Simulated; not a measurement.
# Ca2SnN: what a guessed cell relaxes into, part 2 of 3

Where does this trial cell of Ca2SnN go when cell and atoms are let free?

DFT PBE, scalar-relativistic, plane waves, PAW. The steps go on from the part before.

## Step 3: A loose first relaxation

input.yaml

```yaml
crystal:
  lattice:
    - [4.01300744, 0.0, 0.0]
    - [-2.00650372, 3.47536639, 0.0]
    - [0.0, 0.0, 6.76646917]
  atoms:
    - { symbol: Ca, position: [0.66666667, 0.33333333, 0.82716191] }
    - { symbol: Ca, position: [0.33333333, 0.66666667, 0.37293065] }
    - { symbol: Sn, position: [0.0, 0.0, 0.58810848] }
    - { symbol: "N", position: [0.33333333, 0.66666667, 0.00419995] }
basis:
  ecutwfc: 420
kpoints:
  mp_grid: { grid: [6, 6, 4] }
hamiltonian:
  xc: pbe
scf:
  occupations: { method: gaussian, width: 0.1 }
  lower_state_search: "off"
output:
  forces: true
  stress: true
  eigenvalues: true
relax:
  adjacent_minimum: "off"
  f_tol: 0.04
  max_steps: 70
  cell: { stress_tol: 0.4 }
```

The run is started by

```bash
> dft run input.yaml --threads 1 --pin off --max-ram 2560MiB --backend cpu --events-out ev --progress --plain --runs-dir out
```

The program printed:

```text
Warning: RAYON_NUM_THREADS=1 ignored (pool sized by the plan → 1); use --threads N
Engine: dft, x86_64-unknown-linux-gnu
Pseudopotentials: kind: paw
Pseudopotential: Ca, paw, valence charge 10, recommended cutoff 420 eV (normal), Ca.paw
Pseudopotential: Sn, paw, valence charge 14, recommended cutoff 420 eV (normal), Sn.paw
Pseudopotential: N, paw, valence charge 5, recommended cutoff 420 eV (normal), N.paw
Functional definition: PBE
  parameter kappa = 0.804
  parameter beta = 0.06672455060314922
  exchange = pbe_x(kappa = kappa, mu = beta*pi^2/3)
  correlation = pbe_c(beta = beta)
Crystal: 4 atoms, lattice volume = 94.370 Å³
Basis set: ecut = 420 eV, 1859 PW (Γ), exchange–correlation on 54×54×96 points (8 copies of the dense FFT grid, shifted against one another)
Bands: 24, of which v1, the nominal top of the filled ones, is band 20 counted from 1 (19 counted from 0)
Symmetry: 6 space group operations
Space group: P3m1 (ITA 156), of the structure as read, at distance tolerance 4.6e-5 Å
k-points: 24 of 144 (time reversal used)
Non-local potential: Ca, projectors of the file, l = 0: 3, l = 1: 2, l = 2: 2
Non-local potential: Sn, projectors of the file, l = 0: 2, l = 1: 2, l = 2: 2, l = 3: 2
Non-local potential: N, projectors of the file, l = 0: 2, l = 1: 2, l = 2: 1
PAW form: soft (Blöchl's): semilocal exchange-correlation on the pseudo side does not see the compensation charge
PAW one-centre angular grid: Ca, 110 points (default); XC on 64 Gauss nodes
PAW one-centre angular grid: Sn, 590 points (default); XC on 64 Gauss nodes
PAW one-centre angular grid: N, 110 points (default); XC on 64 Gauss nodes
Initial density: superposition of atomic densities (neutral atoms: chi_scale 0, normalization atom), corrected by the library's trained network
Initial wavefunctions: pseudopotential atomic-orbital guess
Functional: x = pbe(κ = 0.804, μ = 0.2195149727645171), c = pbe(β = 0.06672455060314922)
SCF iter   1: F=—  HF=-10039.460054 eV  |F-HF|=—  |Δ(HF+E_count)|=         —  Δρ=9.45e-3  dr2=4.16e-2  ethr=1.77e-3  ⟨swp⟩=8.7  Hψ=3283  notcnv=0
preconditioner: auto → LDOS  [metal: Δε(μ)=0.048 eV  Ē_g=16.868 eV  σ=0.100 eV  W_gap=0.27  n_scr=22 (ndim 8)  ℏωp=22.6 eV  f_vac=0.024  D(μ)=5.46/eV (n_scr^D=42)  β→1.0]
SCF iter   2: F=—  HF=-10039.459530 eV  |F-HF|=—  |Δ(HF+E_count)|=   5.24e-4  Δρ=8.35e-3  dr2=1.01e-1  ethr=1.07e-4  ⟨swp⟩=2.0  Hψ=915  notcnv=0
SCF iter   3: F=—  HF=-10039.452624 eV  |F-HF|=—  |Δ(HF+E_count)|=   6.91e-3  Δρ=1.13e-3  dr2=2.00e-3  ethr=1.07e-4  ⟨swp⟩=1.5  Hψ=586  notcnv=0  defer=3
SCF iter   4: F=—  HF=-10039.452688 eV  |F-HF|=—  |Δ(HF+E_count)|=   6.34e-5  Δρ=3.94e-4  dr2=3.96e-4  ethr=5.12e-6  ⟨swp⟩=2.3  Hψ=721  notcnv=0  defer=3
SCF iter   5: F=—  HF=-10039.452647 eV  |F-HF|=—  |Δ(HF+E_count)|=   4.11e-5  Δρ=1.36e-4  dr2=3.76e-5  ethr=1.01e-6  ⟨swp⟩=2.7  Hψ=990  notcnv=0  defer=3
SCF iter   6: F=—  HF=-10039.452697 eV  |F-HF|=—  |Δ(HF+E_count)|=   5.02e-5  Δρ=5.61e-5  dr2=9.00e-6  ethr=9.65e-8  ⟨swp⟩=2.0  Hψ=877  notcnv=0  defer=3
SCF iter   7: F=—  HF=-10039.452696 eV  |F-HF|=—  |Δ(HF+E_count)|=   5.44e-7  Δρ=2.28e-5  dr2=1.24e-6  ethr=2.31e-8  ⟨swp⟩=2.0  Hψ=687  notcnv=0  defer=3
SCF iter   8: F=-10039.452696 eV  HF=-10039.452696 eV  |F-HF|=1.94e-8  |Δ(HF+E_count)|=   1.37e-8  Δρ=7.82e-6  dr2=6.61e-8  ethr=2.56e-10  ⟨swp⟩=3.9  Hψ=2330  notcnv=0
SCF 1 converged in 8 iterations: F = -10039.452696 eV  dr2 = 6.61e-8
relax step   1: F+E_penalty+E_count = -10039.45269644 eV  Δ(F+E_penalty+E_count) = +0.000e0 eV  max|allowed force component| = 4.614e0 eV/Å  Δτ_max = 0.0000 Å  P = +10.650 GPa  Ω = 94.370 Å³  (8 SCF iters, dr2 threshold 1.00e-7 eV, accepted)
Crystal: 4 atoms, lattice volume = 97.872 Å³
Basis set: ecut = 420 eV, 1943 PW (Γ), exchange–correlation on 54×54×96 points (8 copies of the dense FFT grid, shifted against one another)
Initial density: handed on by an earlier stage of this run
Initial wavefunctions: those handed on with the density
SCF iter   1: F=—  HF=-10041.949330 eV  |F-HF|=—  |Δ(HF+E_count)|=         —  Δρ=4.73e-2  dr2=7.36e0  ethr=3.10e-3  ⟨swp⟩=8.4  Hψ=3421  notcnv=0
preconditioner: auto → Kerker (q_TF=auto, 2.340 Å⁻¹)  [metal: Δε(μ)=0.013 eV  Ē_g=16.878 eV  σ=0.100 eV  W_gap=0.07  n_scr=22 (ndim 8)  ℏωp=22.2 eV  f_vac=0.001  D(μ)=7.43/eV (n_scr^D=98)]
SCF iter   2: F=—  HF=-10041.324534 eV  |F-HF|=—  |Δ(HF+E_count)|=   6.25e-1  Δρ=1.57e-2  dr2=1.49e0  ethr=3.10e-3  ⟨swp⟩=2.0  Hψ=930  notcnv=0  defer=7
SCF iter   3: F=—  HF=-10041.145952 eV  |F-HF|=—  |Δ(HF+E_count)|=   1.79e-1  Δρ=6.69e-3  dr2=1.08e-1  ethr=3.10e-3  ⟨swp⟩=2.0  Hψ=664  notcnv=0  defer=7
SCF iter   4: F=—  HF=-10041.120401 eV  |F-HF|=—  |Δ(HF+E_count)|=   2.56e-2  Δρ=2.86e-3  dr2=2.86e-2  ethr=2.76e-4  ⟨swp⟩=2.2  Hψ=939  notcnv=0  defer=3
SCF iter   5: F=—  HF=-10041.117498 eV  |F-HF|=—  |Δ(HF+E_count)|=   2.90e-3  Δρ=1.54e-3  dr2=4.64e-3  ethr=7.33e-5  ⟨swp⟩=1.1  Hψ=575  notcnv=0  defer=3
SCF iter   6: F=—  HF=-10041.117423 eV  |F-HF|=—  |Δ(HF+E_count)|=   7.43e-5  Δρ=3.89e-4  dr2=2.88e-4  ethr=1.19e-5  ⟨swp⟩=2.0  Hψ=633  notcnv=0  defer=3
SCF iter   7: F=—  HF=-10041.117527 eV  |F-HF|=—  |Δ(HF+E_count)|=   1.03e-4  Δρ=1.57e-4  dr2=4.07e-5  ethr=7.37e-7  ⟨swp⟩=2.1  Hψ=920  notcnv=0  defer=3
SCF iter   8: F=—  HF=-10041.117544 eV  |F-HF|=—  |Δ(HF+E_count)|=   1.70e-5  Δρ=7.46e-5  dr2=9.33e-6  ethr=1.04e-7  ⟨swp⟩=2.0  Hψ=923  notcnv=0  defer=3
SCF iter   9: F=—  HF=-10041.117545 eV  |F-HF|=—  |Δ(HF+E_count)|=   1.27e-6  Δρ=3.32e-5  dr2=2.77e-6  ethr=2.39e-8  ⟨swp⟩=2.0  Hψ=658  notcnv=0  defer=3
SCF iter  10: F=-10041.117545 eV  HF=-10041.117545 eV  |F-HF|=2.18e-7  |Δ(HF+E_count)|=   3.05e-8  Δρ=1.07e-5  dr2=3.13e-7  ethr=1.03e-9  ⟨swp⟩=5.8  Hψ=2564  notcnv=0
SCF 2 converged in 10 iterations: F = -10041.117545 eV  dr2 = 3.13e-7
relax step   2: F+E_penalty+E_count = -10041.11754462 eV  Δ(F+E_penalty+E_count) = -1.665e0 eV  max|allowed force component| = 3.193e0 eV/Å  Δτ_max = 0.1927 Å  P = +4.378 GPa  Ω = 97.872 Å³  energy of the carried Pulay correction = -2.201e-3 eV  (10 SCF iters, dr2 threshold 4.00e-7 eV, accepted)
Crystal: 4 atoms, lattice volume = 98.347 Å³
SCF iter   1: F=—  HF=-10042.785438 eV  |F-HF|=—  |Δ(HF+E_count)|=         —  Δρ=4.02e-2  dr2=4.95e0  ethr=3.10e-3  ⟨swp⟩=8.7  Hψ=3111  notcnv=0
preconditioner: auto → Kerker (q_TF=auto, 2.339 Å⁻¹)  [metal: Δε(μ)=0.001 eV  Ē_g=16.867 eV  σ=0.100 eV  W_gap=0.01  n_scr=22 (ndim 8)  ℏωp=22.2 eV  f_vac=0.000  D(μ)=7.87/eV (n_scr^D=98)]
SCF iter   2: F=—  HF=-10042.317160 eV  |F-HF|=—  |Δ(HF+E_count)|=   4.68e-1  Δρ=1.46e-2  dr2=1.29e0  ethr=3.10e-3  ⟨swp⟩=2.0  Hψ=926  notcnv=0  defer=7
SCF iter   3: F=—  HF=-10042.158340 eV  |F-HF|=—  |Δ(HF+E_count)|=   1.59e-1  Δρ=7.55e-3  dr2=7.92e-2  ethr=3.10e-3  ⟨swp⟩=2.0  Hψ=663  notcnv=0  defer=7
SCF iter   4: F=—  HF=-10042.143066 eV  |F-HF|=—  |Δ(HF+E_count)|=   1.53e-2  Δρ=3.82e-3  dr2=5.38e-2  ethr=2.03e-4  ⟨swp⟩=2.1  Hψ=937  notcnv=0  defer=6
SCF iter   5: F=—  HF=-10042.136694 eV  |F-HF|=—  |Δ(HF+E_count)|=   6.37e-3  Δρ=8.42e-4  dr2=2.35e-3  ethr=1.38e-4  ⟨swp⟩=1.0  Hψ=571  notcnv=0  defer=6
SCF iter   6: F=—  HF=-10042.136383 eV  |F-HF|=—  |Δ(HF+E_count)|=   3.11e-4  Δρ=3.37e-4  dr2=2.11e-4  ethr=6.03e-6  ⟨swp⟩=2.6  Hψ=868  notcnv=0  defer=6
SCF iter   7: F=—  HF=-10042.136474 eV  |F-HF|=—  |Δ(HF+E_count)|=   9.05e-5  Δρ=1.20e-4  dr2=2.67e-5  ethr=5.40e-7  ⟨swp⟩=2.5  Hψ=990  notcnv=0  defer=6
SCF iter   8: F=—  HF=-10042.136486 eV  |F-HF|=—  |Δ(HF+E_count)|=   1.19e-5  Δρ=4.13e-5  dr2=2.45e-6  ethr=6.85e-8  ⟨swp⟩=2.0  Hψ=921  notcnv=0  defer=6
SCF iter   9: F=-10042.136487 eV  HF=-10042.136487 eV  |F-HF|=2.05e-8  |Δ(HF+E_count)|=   1.35e-6  Δρ=1.56e-5  dr2=3.37e-7  ethr=1.03e-9  ⟨swp⟩=9.0  Hψ=2968  notcnv=0
SCF 3 converged in 9 iterations: F = -10042.136487 eV  dr2 = 3.37e-7
relax step   3: F+E_penalty+E_count = -10042.13648699 eV  Δ(F+E_penalty+E_count) = -1.019e0 eV  max|allowed force component| = 1.784e0 eV/Å  Δτ_max = 0.1948 Å  P = +2.289 GPa  Ω = 98.347 Å³  energy of the carried Pulay correction = -2.493e-3 eV  (9 SCF iters, dr2 threshold 4.00e-7 eV, accepted)
[... from here on, the SCF cycles and remarks between the steps are left out ...]
relax step   4: F+E_penalty+E_count = -10042.65284384 eV  Δ(F+E_penalty+E_count) = -5.164e-1 eV  max|allowed force component| = 2.780e-1 eV/Å  Δτ_max = 0.1945 Å  P = +2.308 GPa  Ω = 98.732 Å³  energy of the carried Pulay correction = -2.729e-3 eV  (10 SCF iters, dr2 threshold 4.00e-7 eV, accepted)
relax step   5: F+E_penalty+E_count = -10042.82038111 eV  Δ(F+E_penalty+E_count) = -1.675e-1 eV  max|allowed force component| = 3.411e-1 eV/Å  Δτ_max = 0.0537 Å  P = +1.026 GPa  Ω = 101.347 Å³  energy of the carried Pulay correction = -4.306e-3 eV  (8 SCF iters, dr2 threshold 4.00e-7 eV, accepted)
relax step   6: F+E_penalty+E_count = -10042.94032357 eV  Δ(F+E_penalty+E_count) = -1.199e-1 eV  max|allowed force component| = 4.073e-1 eV/Å  Δτ_max = 0.0544 Å  P = -0.053 GPa  Ω = 103.943 Å³  energy of the carried Pulay correction = -5.831e-3 eV  (7 SCF iters, dr2 threshold 4.00e-7 eV, accepted)
relax step   7: F+E_penalty+E_count = -10043.03328200 eV  Δ(F+E_penalty+E_count) = -9.296e-2 eV  max|allowed force component| = 1.795e-1 eV/Å  Δτ_max = 0.0846 Å  P = -0.542 GPa  Ω = 104.842 Å³  energy of the carried Pulay correction = -6.351e-3 eV  (7 SCF iters, dr2 threshold 4.00e-7 eV, accepted)
relax step   8: F+E_penalty+E_count = -10043.05958546 eV  Δ(F+E_penalty+E_count) = -2.630e-2 eV  max|allowed force component| = 1.574e-1 eV/Å  Δτ_max = 0.0545 Å  P = +0.062 GPa  Ω = 102.029 Å³  energy of the carried Pulay correction = -4.711e-3 eV  (7 SCF iters, dr2 threshold 4.00e-7 eV, accepted)
relax step   9: F+E_penalty+E_count = -10043.06435871 eV  Δ(F+E_penalty+E_count) = -4.773e-3 eV  max|allowed force component| = 7.836e-2 eV/Å  Δτ_max = 0.0196 Å  P = -0.270 GPa  Ω = 102.592 Å³  energy of the carried Pulay correction = -5.043e-3 eV  (7 SCF iters, dr2 threshold 4.00e-7 eV, accepted)
relax step  10: F+E_penalty+E_count = -10043.06538973 eV  Δ(F+E_penalty+E_count) = -1.031e-3 eV  max|allowed force component| = 2.155e-2 eV/Å  Δτ_max = 0.0036 Å  P = +0.103 GPa  Ω = 101.800 Å³  energy of the carried Pulay correction = -4.575e-3 eV  (7 SCF iters, dr2 threshold 4.00e-7 eV, accepted)
relax step  11: F+E_penalty+E_count = -10043.13841401 eV  Δ(F+E_penalty+E_count) = -7.302e-2 eV  max|allowed force component| = 7.584e-3 eV/Å  Δτ_max = 0.0000 Å  P = +0.861 GPa  Ω = 101.800 Å³  stress off target by 2.29e0 GPa  SCF on the basis re-selected at this cell (its energy is not comparable with the rows above)  (8 SCF iters)
relax step  12: F+E_penalty+E_count = -10043.16352828 eV  Δ(F+E_penalty+E_count) = -2.511e-2 eV  max|allowed force component| = 3.547e-2 eV/Å  Δτ_max = 0.0203 Å  P = +0.279 GPa  Ω = 103.360 Å³  energy of the carried Pulay correction = -9.303e-4 eV  (7 SCF iters, dr2 threshold 4.00e-7 eV, accepted)
relax step  13: F+E_penalty+E_count = -10043.16797871 eV  Δ(F+E_penalty+E_count) = -4.450e-3 eV  max|allowed force component| = 4.771e-2 eV/Å  Δτ_max = 0.0288 Å  P = +0.120 GPa  Ω = 104.069 Å³  energy of the carried Pulay correction = -1.369e-3 eV  (7 SCF iters, dr2 threshold 4.00e-7 eV, accepted)
relax step  14: F+E_penalty+E_count = -10043.16796145 eV  Δ(F+E_penalty+E_count) = +1.726e-5 eV  max|allowed force component| = 3.006e-2 eV/Å  Δτ_max = 0.0149 Å  P = -0.086 GPa  Ω = 104.590 Å³  energy of the carried Pulay correction = -1.743e-3 eV  (7 SCF iters, dr2 threshold 1.42e-7 eV, accepted)
Basis set: ecut = 420 eV, 2033 PW (Γ), exchange–correlation on 50×50×120 points (8 copies of the dense FFT grid, shifted against one another)
iter 1 solved again at ethr=2.18e-6 eV; its pass at ethr=3.10e-3 eV (dr2=8.48e-4 eV) is discarded
SCF iter   1: F=—  HF=-10043.170691 eV  |F-HF|=—  |Δ(HF+E_count)|=         —  Δρ=1.48e-4  dr2=4.09e-6  ethr=2.18e-6  ⟨swp⟩=3.0  Hψ=4728  notcnv=0
eigensolver tolerance schedule: the retry pair's looser diagonalisation over-reported the residual by 206.21 of it (diagonalisation noise at 0.17 of the residual, at the tolerance the schedule requests for it); recorded, not acted on — ethr = c·dr2/N_el stays at c = 1.0e-1
preconditioner: auto → Kerker (q_TF=auto, 2.315 Å⁻¹)  [metal: Δε(μ)=0.037 eV  Ē_g=16.746 eV  σ=0.100 eV  W_gap=0.20  n_scr=24 (ndim 8)  ℏωp=21.5 eV  f_vac=0.000  D(μ)=5.91/eV (n_scr^D=50)]
SCF iter   2: F=—  HF=-10043.170648 eV  |F-HF|=—  |Δ(HF+E_count)|=   4.29e-5  Δρ=7.56e-5  dr2=7.18e-7  ethr=1.05e-8  ⟨swp⟩=2.0  Hψ=851  notcnv=0
SCF iter   3: F=—  HF=-10043.170653 eV  |F-HF|=—  |Δ(HF+E_count)|=   4.68e-6  Δρ=9.41e-6  dr2=3.10e-8  ethr=1.84e-9  ⟨swp⟩=2.0  Hψ=734  notcnv=0
SCF iter   4: F=—  HF=-10043.170653 eV  |F-HF|=—  |Δ(HF+E_count)|=   7.96e-8  Δρ=1.42e-6  dr2=4.81e-9  ethr=7.94e-11  ⟨swp⟩=2.0  Hψ=756  notcnv=0
iter 5 did not close the SCF: its close was put off for the readings that it lacked (scf_convergence_deferred on its scf_iter line)
SCF iter   5: F=-10043.170653 eV  HF=-10043.170653 eV  |F-HF|=2.33e-10  |Δ(HF+E_count)|=  7.09e-11  Δρ=3.22e-7  dr2=3.41e-10  ethr=1.23e-11  ⟨swp⟩=2.0  Hψ=613  notcnv=0
SCF iter   6: F=-10043.170653 eV  HF=-10043.170653 eV  |F-HF|=1.09e-11  |Δ(HF+E_count)|=  2.73e-11  Δρ=1.07e-7  dr2=2.55e-11  ethr=1.00e-12  ⟨swp⟩=2.0  Hψ=1864  notcnv=0
SCF 15 converged in 6 iterations: F = -10043.170653 eV  dr2 = 2.55e-11
relax step  15: F+E_penalty+E_count = -10043.17065279 eV  Δ(F+E_penalty+E_count) = -2.691e-3 eV  max|allowed force component| = 3.012e-2 eV/Å  Δτ_max = 0.0000 Å  P = -0.074 GPa  Ω = 104.590 Å³  stress off target by 8.72e-2 GPa  SCF on the basis re-selected at this cell (its energy is not comparable with the rows above)  (6 SCF iters)
basis re-selected at this cell: Δ(F+E_penalty+E_count) = -2.691e-3 eV, ΔP = +0.012 GPa vs the last step (what re-selecting the basis moved, of the pressure what is left beyond the Pulay correction that the steps carried, after the strain that the cell walked since its last selection, with what the two solves' SCF thresholds leave and, on support functions, any second-order correction that the steps lacked; it is no measure of the basis error at this ecutwfc). The dense FFT grid was sized anew with the basis: this SCF ran on 25×25×60 points, the steps before it on 27×27×60, so part of this shift can come from that change (see relax.cell in the input reference). This SCF's stress stands 8.72e-2 GPa from its target on what of the cell is left free (relax.cell.stress_tol is 4.00e-1 GPa) and its largest allowed force component is 3.01e-2 eV/Å (relax.f_tol is 4.00e-2 eV/Å): within both
SCF converged after 6 iterations
Free energy (F): -10043.170653 eV
Harris-Foulkes:  -10043.170653 eV  (|F-HF|=1.09e-11)
Internal energy: -10043.141073 eV  (E = F + TS)
E sigma→0 (E₀):  -10043.155863 eV
Entropy (-TS):   -0.029579 eV (-7.395 meV/atom)
Fermi energy:    6.351455 eV
--- Per-component energies (eV) ---
  E_band       = -409.113163
  E_kinetic    = 872.484116
  E_local      = -2812.997105  (includes V_loc(G=0)·N_el)
  E_nonlocal   = 141.203390
  E_hartree    = 1203.090063
  E_xc         = -716.980223
  E_vxc        = -514.427385  (∫ρ·V_xc dr)
  E_paw        = -5978.942716  (= ΣΔE_a)
  E_vpaw       = -501.556445  (= ΣTr[D̂ρ^β])
  E_aug_tail   = 0.000077  (compensation charges beyond the density's cutoff)
  E_ewald      = -2750.998675
  E_smearing   = -0.029579  (= −TS)
  E_closure    = 0.000000  (closes the sum)
  Σ components = -10043.170653   (vs F -10043.170653, Δ=0.00e0)
--- Forces (eV/Å), atoms counted from 1 ---
  atom   1  Ca     0.00000000    -0.00000000     0.00107807
  atom   2  Ca     0.00000000     0.00000000     0.00573503
  atom   3  Sn     0.00000000    -0.00000000    -0.03011755
  atom   4  N     -0.00000000     0.00000000     0.02330337
  max |Σ_I F_I| component: 1.07e-6 eV/Å
--- Stress (GPa, compression-positive) ---
       -0.067625      -0.000000      -0.000000
       -0.000000      -0.067625      -0.000000
       -0.000000      -0.000000      -0.087191
  P = ⅓ Tr σ = -0.0741 GPa (-0.741 kbar)
--- Band table (eV; the first three rows and the last of 24) ---
  k-point 0: bands = ["-33.7128", "-32.1979", "-14.9536", "-14.9536", "-14.8214", "-14.8214", "-14.7947", "-14.7712", "-14.7712", "-14.7096", "-13.4156", "-13.1314", "-13.1314", "-4.6610", "-1.8033", "3.5984", "5.8337", "6.1212", "6.1212", "6.5211", "9.8724", "9.8724", "11.0422", "11.0422"]
  k-point 1: bands = ["-33.7128", "-32.1979", "-14.9536", "-14.9536", "-14.8213", "-14.8213", "-14.7938", "-14.7713", "-14.7713", "-14.7104", "-13.4158", "-13.1314", "-13.1314", "-4.6561", "-1.8195", "3.7177", "5.4579", "6.1197", "6.1197", "6.8745", "9.8728", "9.8728", "10.8121", "11.1093"]
  k-point 2: bands = ["-33.7128", "-32.1979", "-14.9536", "-14.9536", "-14.8213", "-14.8213", "-14.7930", "-14.7714", "-14.7714", "-14.7112", "-13.4160", "-13.1314", "-13.1314", "-4.6512", "-1.8355", "3.8660", "5.1632", "6.1181", "6.1181", "7.1292", "9.8731", "9.8731", "10.4994", "11.1943"]
  k-point 23: bands = ["-33.6921", "-32.1728", "-14.9425", "-14.9339", "-14.9313", "-14.9246", "-14.8396", "-14.7993", "-14.7418", "-14.6521", "-13.3762", "-13.3645", "-13.2802", "-4.2357", "0.8263", "4.7679", "4.8089", "5.4359", "5.7996", "6.3092", "6.3938", "8.5285", "9.7376", "10.2285"]
--- Relaxed structure (13 steps of the walk, 13 accepted, 2 SCFs on fresh bases) ---
  F+E_penalty+E_count = -10043.17065279 eV   max|allowed force component| = 3.012e-2 eV/Å   (the final SCF, on the basis selected at the relaxed cell)
  cell:  # Å, volume = 104.5897 Å³
    - [3.735630904679041, 8.601124369994041e-33, 1.0797114598948602e-16]
    - [-1.8678154523395205, 3.2351512626142944, -5.398557299474301e-17]
    - [1.8205384399734654e-16, 4.59279948229387e-34, 8.654267581056667]
  atoms:
    - { symbol: Ca, position: [0.6666666666666667, 0.3333333333333333, 0.925673320026043] }
    - { symbol: Ca, position: [0.3333333333333333, 0.6666666666666666, 0.2681751377180959] }
    - { symbol: Sn, position: [2.4808583622556105e-17, -6.476300983873252e-17, 0.5744749841396707] }
    - { symbol: N, position: [0.3333333333333333, 0.6666666666666666, 0.02407754811619039] }
```

Run time: 63 s. Hardware: 1 thread of AMD EPYC 7B13 (Zen 3), shared host; peak memory 0.42 GiB.

Relaxation path:

```csv
step,energy from step 1 (eV/cell),largest force component (eV/Å),pressure (GPa),volume (Å³)
1,0.0000,4.6145,10.65,94.37
2,-1.6648,3.1931,4.38,97.87
3,-2.6838,1.7845,2.29,98.35
4,-3.2001,0.2780,2.31,98.73
5,-3.3677,0.3411,1.03,101.35
6,-3.4876,0.4073,-0.05,103.94
7,-3.5806,0.1795,-0.54,104.84
8,-3.6069,0.1574,0.06,102.03
9,-3.6117,0.0784,-0.27,102.59
10,-3.6127,0.0216,0.10,101.80
11,-3.6857,0.0076,0.86,101.80
12,-3.7108,0.0355,0.28,103.36
13,-3.7153,0.0477,0.12,104.07
14,-3.7153,0.0301,-0.09,104.59
15,-3.7180,0.0301,-0.07,104.59
```

Step 1 is the start. Steps 11, 15 each repeat the geometry before them on a plane-wave basis chosen anew, so the energy can jump there without any move.

|  | before | after | change |
| --- | --- | --- | --- |
| a (Å) | 4.013 | 3.736 | -6.9 % |
| b (Å) | 4.013 | 3.736 | -6.9 % |
| c (Å) | 6.766 | 8.654 | +27.9 % |
| volume (Å³/atom) | 23.59 | 26.15 | +10.8 % |
| shortest distance (Å) | 2.495 | 2.112 | -15.3 % |
| space group (0.01 Å) | P3m1 | P3m1 | same |

The run keeps the 6 symmetry operations of the start, so it could not have lowered the symmetry.

(Continued in part 3 of 3.)
